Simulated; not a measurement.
# C₂H₄Br₂: up Jacob's ladder to CCSD(T)

How much do the methods differ for C₂H₄Br₂? The plan is to run it at one geometry with functionals of several rungs and with coupled cluster, and see how far each lands from CCSD(T) at the basis-set limit for the atomisation energy.

The runs use an electronic-structure code, Gaussian basis; functionals in def2-TZVPP, the program's frozen cores in correlated methods.

Levels to be run: LDA (SPW92), PBE-D4, revPBE-D4, BLYP-D4, r2SCAN-D4, B97M-V, PBE0-D4, B3LYP-D4, r2SCANh-D4, r2SCAN0-D4, HSE06-D4, BHLYP-D4, CAM-B3LYP-D4, LC-ωPBE, ωB97X-V, ωB97M-V, B2PLYP, PBE-QIDH; CCSD(T)/def2-SVP; CCSD(T)/def2-TZVPP; MP2/def2-QZVPP; extrapolation to the limit; RPA on PBE.

### 1 Structure used throughout

The geometry comes from an earlier relaxation with PBE0-D4 in a triple-zeta def2 set; it is a stationary point, not always the lowest conformer.

SMILES `CC(Br)Br`, 8 atoms, charge 0, spin multiplicity 1.

Atoms are counted from 1 here; the program's logs count them from 0.

Bond lengths: C1–C2 1.502 Å, C1–H5 1.090 Å, C1–H6 1.092 Å, C1–H7 1.092 Å, C2–Br3 1.940 Å, C2–Br4 1.940 Å, C2–H8 1.085 Å. Angles: C2–C1–H5 110.9°, C2–C1–H6 109.6°, C2–C1–H7 109.6°, H5–C1–H6 108.8°, H5–C1–H7 108.8°, H6–C1–H7 109.0°, C1–C2–Br3 111.0°, C1–C2–Br4 111.0°, C1–C2–H8 113.1°, Br3–C2–Br4 110.9°, Br3–C2–H8 105.3°, Br4–C2–H8 105.3°.

### 2 LDA

This LDA is Slater exchange with PW92 correlation.

Contents of in.yaml:

```yaml
crystal:
  periodic: [false, false, false]
  atoms:
    - {symbol: C, position_ang: [0.199355, 0.818386, 0.014470]}
    - {symbol: C, position_ang: [-0.175826, -0.630564, 0.141510]}
    - {symbol: Br, position_ang: [1.284383, -1.778933, -0.417615]}
    - {symbol: Br, position_ang: [-1.787354, -1.022768, -0.864841]}
    - {symbol: H, position_ang: [0.413656, 1.075357, -1.022934]}
    - {symbol: H, position_ang: [-0.623521, 1.442667, 0.369102]}
    - {symbol: H, position_ang: [1.086445, 1.021736, 0.618072]}
    - {symbol: H, position_ang: [-0.397136, -0.925870, 1.162237]}
basis:
  gaussian: {orbitals: def2-TZVPP}
hamiltonian: {xc: lda}
output: {orbitals: {seedname: orbitals}}
```

Command:

```sh
dft run in.yaml --threads 4 --pin off --events-out ev --progress --plain --max-ram 10444MiB
```

After this run come: PBE-D4 (GGA); revPBE-D4 (GGA); BLYP-D4 (GGA); r2SCAN-D4 (meta-GGA); B97M-V (meta-GGA); B3LYP-D4 (hybrid); r2SCANh-D4 (hybrid); r2SCAN0-D4 (hybrid); HSE06-D4 (hybrid); BHLYP-D4 (hybrid); CAM-B3LYP-D4 (range-separated); LC-ωPBE (range-separated); ωB97X-V (range-separated); ωB97M-V (range-separated); B2PLYP (double hybrid); PBE-QIDH (double hybrid); CCSD(T) in def2-SVP; CCSD(T) in def2-TZVPP; MP2 in def2-QZVPP; RPA on PBE orbitals.

**Question.** What will the summary of the whole plan be? Wanted: atomisation energy, CCSD(T)/CBS; farthest beyond LDA; mean size of error, GGA; mean size of error, meta-GGA; mean size of error, hybrid; mean size of error, range-separated; mean size of error, double hybrid; gap, smallest and largest; T1 diagnostic.

The runs gave:

| quantity | value |
| --- | --- |
| atomisation energy, CCSD(T)/CBS | 648.8 kcal/mol |
| functionals within 6.5 kcal/mol (1.0 %) | revPBE-D4, r2SCAN-D4, B97M-V, PBE0-D4, B3LYP-D4, r2SCANh-D4, HSE06-D4, CAM-B3LYP-D4, ωB97X-V, ωB97M-V, PBE-QIDH |
| farthest beyond LDA | BHLYP-D4 (-24.5 kcal/mol) |
| mean size of error, GGA | 8.0 kcal/mol |
| mean size of error, meta-GGA | 2.4 kcal/mol |
| mean size of error, hybrid | 8.1 kcal/mol |
| mean size of error, range-separated | 6.1 kcal/mol |
| mean size of error, double hybrid | 7.1 kcal/mol |
| gap, smallest and largest | 4.76 eV (BLYP-D4), 12.20 eV (LC-ωPBE) |
| T1 diagnostic | 0.0076 |
| triples share of the correlation energy | 3.7 % |

LDA overbinds by 97.4 kcal/mol (15 %). PBE-D4 misses by +13.8 kcal/mol. Double hybrids carry the basis error of their MP2 part in triple zeta, and no dispersion term here, so their miss is partly the set-up's. The rungs meta-GGA, range-separated miss on average by less than the doubt on the reference (6.5 kcal/mol), so they tie. Misses under about 6.5 kcal/mol are within the doubt on the reference itself, which lacks core-valence correlation, relativity and higher excitations, and its outer-core shells are covered unevenly. All levels share the lack of spin-orbit coupling, which lowers the free heavy atoms and so the true binding. Hartree-Fock recovers 72 % of the binding; the rest is correlation. CCSD(T) in def2-SVP is off by -37.1 kcal/mol, so the small basis spoils what the method gains. Orbital gaps span 4.8 to 12.2 eV; exact exchange widens them. Against the measured enthalpy of formation, CCSD(T)/CBS is off by -8.2 kcal/mol and PBE-D4 by -22.0 kcal/mol. Left out at every level are anharmonicity, which would lower the calculated values a little, and the spin-orbit lowering of the C, Br atoms, which would raise them by several kJ/mol an atom or more for Cl, Br and I; core-valence correlation, missing in the reference, would lower it. Correlated methods include outer-core shells of Br, which these sets cover unevenly.

**Sources of the measured values.**

Active Thermochemical Tables reports, for the gas of C2H4Br2 at 298.15 K: enthalpy of formation -36.3 kJ/mol.

Cost: 23 of the runs behind this (inputs of 8 atoms) took 1.1 s to 2.3 min of wall time each (median 4.9 s), on 4 threads of Arm Neoverse V2. Among them: revPBE-D4/def2-TZVPP single point, 1.9 s; LC-wPBE/def2-TZVPP single point, 2.5 s; B3LYP-D4/def2-TZVPP single point, 4.6 s; r2SCANh-D4/def2-TZVPP single point, 5.5 s; wB97M-V/def2-TZVPP single point, 12 s; CCSD(T)/def2-TZVPP single point, 2.3 min. Each time covers all that its run computed. The hosts were shared, so the times are rough. The program was a development build.
